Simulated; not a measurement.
# C₂H₃F₂GeN: inputs that go wrong

Aim: try 3 inputs for C₂H₃F₂GeN as typed, read how each ends, and find what has to change.

The runs use an electronic-structure code, Gaussian basis; the settings change from run to run.

**1. The molecule**

The geometry comes from an earlier relaxation with PBE0-D4 in a triple-zeta def2 set; it is a stationary point, not always the lowest conformer.

9 atoms, charge 0, spin multiplicity 1.

Atoms are counted from 1 here; the program's logs count them from 0.

Bond lengths: C1–Ge2 1.912 Å, C1–H7 1.090 Å, C1–H8 1.090 Å, C1–H9 1.090 Å, Ge2–F3 1.717 Å, Ge2–F4 1.717 Å, Ge2–C5 1.918 Å, C5–N6 1.151 Å. Angles: Ge2–C1–H7 109.5°, Ge2–C1–H8 109.5°, Ge2–C1–H9 109.0°, H7–C1–H8 109.5°, H7–C1–H9 109.6°, H8–C1–H9 109.6°, C1–Ge2–F3 111.9°, C1–Ge2–F4 111.9°, C1–Ge2–C5 115.7°, F3–Ge2–F4 105.4°, F3–Ge2–C5 105.6°, F4–Ge2–C5 105.6°, Ge2–C5–N6 176.6°.

**2. Try 1**

in.yaml reads:

```yaml
crystal:
  periodic: [false, false, false]
  atoms:
    - {symbol: C, position_ang: [-0.511967, -0.959531, 0.806556]}
    - {symbol: Ge, position_ang: [0.477395, 0.042375, -0.486385]}
    - {symbol: F, position_ang: [2.166934, -0.020434, -0.188090]}
    - {symbol: F, position_ang: [0.271229, -0.580651, -2.072829]}
    - {symbol: C, position_ang: [0.042905, 1.906886, -0.603510]}
    - {symbol: N, position_ang: [-0.263795, 3.015687, -0.624065]}
    - {symbol: H, position_ang: [-0.337231, -0.545341, 1.799537]}
    - {symbol: H, position_ang: [-1.575099, -0.907553, 0.571724]}
    - {symbol: H, position_ang: [-0.181871, -1.997838, 0.780061]}
basis:
  gaussian: {orbitals: def2-mTZVPP, fitting: {mean_field: def2-universal-jkfit}}
hamiltonian: {xc: {name: HF}}
correlation: {active_space: {window: {electrons: 6, orbitals: 2}}}
output: {forces: true}
```

Run with:

```bash
dft run in.yaml --threads 4 --pin off --events-out ev --progress --plain --max-ram 10444MiB
```

The log of the run:

```text
Functional definition: HF
  name "HF"
  cite "Fock, Z. Phys. 61, 126 (1930) doi:10.1007/BF01340294"
  parent pbe
  exchange = exact_x
  correlation = 0
701 factors; integrals over basis functions are off by at most 1.6e0 eV
mean field evaluation 1: about -65476.3737 eV, gradient 5.0e1 eV
mean field evaluation 2: about -65478.8403 eV, gradient 4.0e1 eV
mean field evaluation 4: about -65481.3464 eV, gradient 2.6e0 eV
mean field evaluation 8: about -65481.3616 eV, gradient 2.4e-6 eV
mean field -65481.36155485 eV, -2406.3956522799 hartree, gradient 2.4e-6 eV, S^2 0.000000; 0 other end points of the search recorded, 0 dependent functions left out
reference -65481.36155485 eV, -2406.3956522799 hartree; 36, 36 occupied and 125, 125 virtual orbitals, 701 factors
Error: 6 electrons in 2 orbitals form no window around the highest filled level of the reference
```

Wall time 0.9 s (4 threads of Arm Neoverse V1, shared host).

What is wrong: The run stopped with an error. The active space doesn't fit the electrons. To mend it, choose a window whose electrons and orbitals fit the reference.

**3. Try 2**

in.yaml reads:

```yaml
crystal:
  periodic: [false, false, false]
  atoms:
    - {symbol: C, position_ang: [-0.967478, -1.813252, 1.524171]}
    - {symbol: Ge, position_ang: [0.902145, 0.080078, -0.919135]}
    - {symbol: F, position_ang: [4.094913, -0.038614, -0.355439]}
    - {symbol: F, position_ang: [0.512549, -1.097273, -3.917081]}
    - {symbol: C, position_ang: [0.081079, 3.603494, -1.140469]}
    - {symbol: N, position_ang: [-0.498500, 5.698825, -1.179313]}
    - {symbol: H, position_ang: [-0.637275, -1.030545, 3.400634]}
    - {symbol: H, position_ang: [-2.976506, -1.715028, 1.080403]}
    - {symbol: H, position_ang: [-0.343687, -3.775368, 1.474103]}
basis:
  gaussian: {orbitals: ANO-RCC-VTZP, final_grid: {core_spheres: 20, valence_spheres: 16, degree: 47}}
total_charge: 1
magnetization: {spin_polarized: true, initial_magnetization: 1}
hamiltonian: {xc: {name: wPBEh}}
accuracy: high
scf: {lower_state_search: off}
output: {forces: true}
```

Launched as before.

The log of the run:

```text
Functional definition: wPBEh
  name "wPBEh"
  cite "Heyd, Scuseria & Ernzerhof, J. Chem. Phys. 118, 8207 (2003) doi:10.1063/1.1564060"
  cite "Krukau, Vydrov, Izmaylov & Scuseria, J. Chem. Phys. 125, 224106 (2006) doi:10.1063/1.2404663"
  cite "Heyd & Scuseria, J. Chem. Phys. 120, 7274 (2004) doi:10.1063/1.1668634"
  cite "Ernzerhof & Perdew, J. Chem. Phys. 109, 3313 (1998) doi:10.1063/1.476928"
  cite "Perdew, Burke & Ernzerhof, Phys. Rev. Lett. 77, 3865 (1996) doi:10.1103/PhysRevLett.77.3865"
  parent pbe
  parameter a = 0.25
  parameter omega = 0.11/bohr
  exchange = wpbe_x - a*pbe_x_sr(omega) + a*exact_x_sr(omega)
  correlation = pbe_c
these checks for a lower state are left out or cut short: stability, starts, cluster_reference, orbital_swaps, neighbouring_geometries, increment
4110 factors; integrals over basis functions are off by at most 4.1e-9 eV
212 factors; integrals over basis functions are off by at most 1.2e-9 eV
mean field evaluation 1: about -66039.3481 eV, gradient 1.1e2 eV
mean field evaluation 2: about -65012.5640 eV, gradient 2.4e2 eV
mean field evaluation 4: about -65696.6101 eV, gradient 1.7e2 eV
mean field evaluation 8: about -66106.4564 eV, gradient 7.5e0 eV
mean field evaluation 16: about -66112.1010 eV, gradient 7.2e-1 eV
mean field evaluation 32: about -66112.5088 eV, gradient 8.4e-3 eV
Error: SIGTERM received: run cancelled behind 41 evaluations of the mean field
```

It took 91 s on 4 threads of Arm Neoverse V1, shared host.

What is wrong: The run hit its time limit. The coordinates are in bohr but typed as ångström. The shortest distance is 2.06 Å (C1–H9), against 1.09 Å in the relaxed molecule. It also asks for charge 1 and multiplicity 2, another species or state than the molecule above. Fix: take the coordinates from the file in ångström, and set charge and spin to those of the species named.

**4. Try 3**

in.yaml reads:

```yaml
crystal:
  periodic: [false, false, false]
  atoms:
    - {symbol: C, position_ang: [-0.511967, -0.959531, 0.806556]}
    - {symbol: Ge, position_ang: [0.477395, 0.042375, -0.486385]}
    - {symbol: F, position_ang: [2.166934, -0.020434, -0.188090]}
    - {symbol: F, position_ang: [0.271229, -0.580651, -2.072829]}
    - {symbol: C, position_ang: [0.042905, 1.906886, -0.603510]}
    - {symbol: N, position_ang: [-0.263795, 3.015687, -0.624065]}
    - {symbol: H, position_ang: [-0.337231, -0.545341, 1.799537]}
    - {symbol: H, position_ang: [-1.575099, -0.907553, 0.571724]}
    - {symbol: H, position_ang: [-0.181871, -1.997838, 0.780061]}
basis:
  gaussian: {orbitals: def2-TZVPD}
magnetization: {spin_polarized: true, initial_magnetization: 1}
hamiltonian: {xc: {name: r2SCAN}, dispersion: d4}
output: {forces: true}
```

The command is unchanged.

The log of the run:

```text
Error: a molecule whose nuclei and cores have a total charge of 72 cannot have a net charge of 0 together with 1 unpaired electrons
```

Run time: 0.05 s. Hardware: 4 threads of Arm Neoverse V1, shared host.

**Diagnosis.** The program refused the input. The number of unpaired electrons doesn't fit the electron count. To mend it, make charge and initial_magnetization agree: an even electron count takes an even number of unpaired electrons.

**5. Summary**

| try | level | ended | cause | time |
| --- | --- | --- | --- | --- |
| 1 | HF/def2-mTZVPP | stopped by an error | the active space doesn't fit the electrons | 0.9 s |
| 2 | wPBEh/ANO-RCC-VTZP | timeout | the coordinates are in bohr but typed as ångström | 91 s |
| 3 | r2SCAN/def2-TZVPD | refused | the number of unpaired electrons doesn't fit the electron count | 0.05 s |

**Reading.** 1 stopped by an error, 1 timeout, 1 refused. A refusal costs next to no computing time.
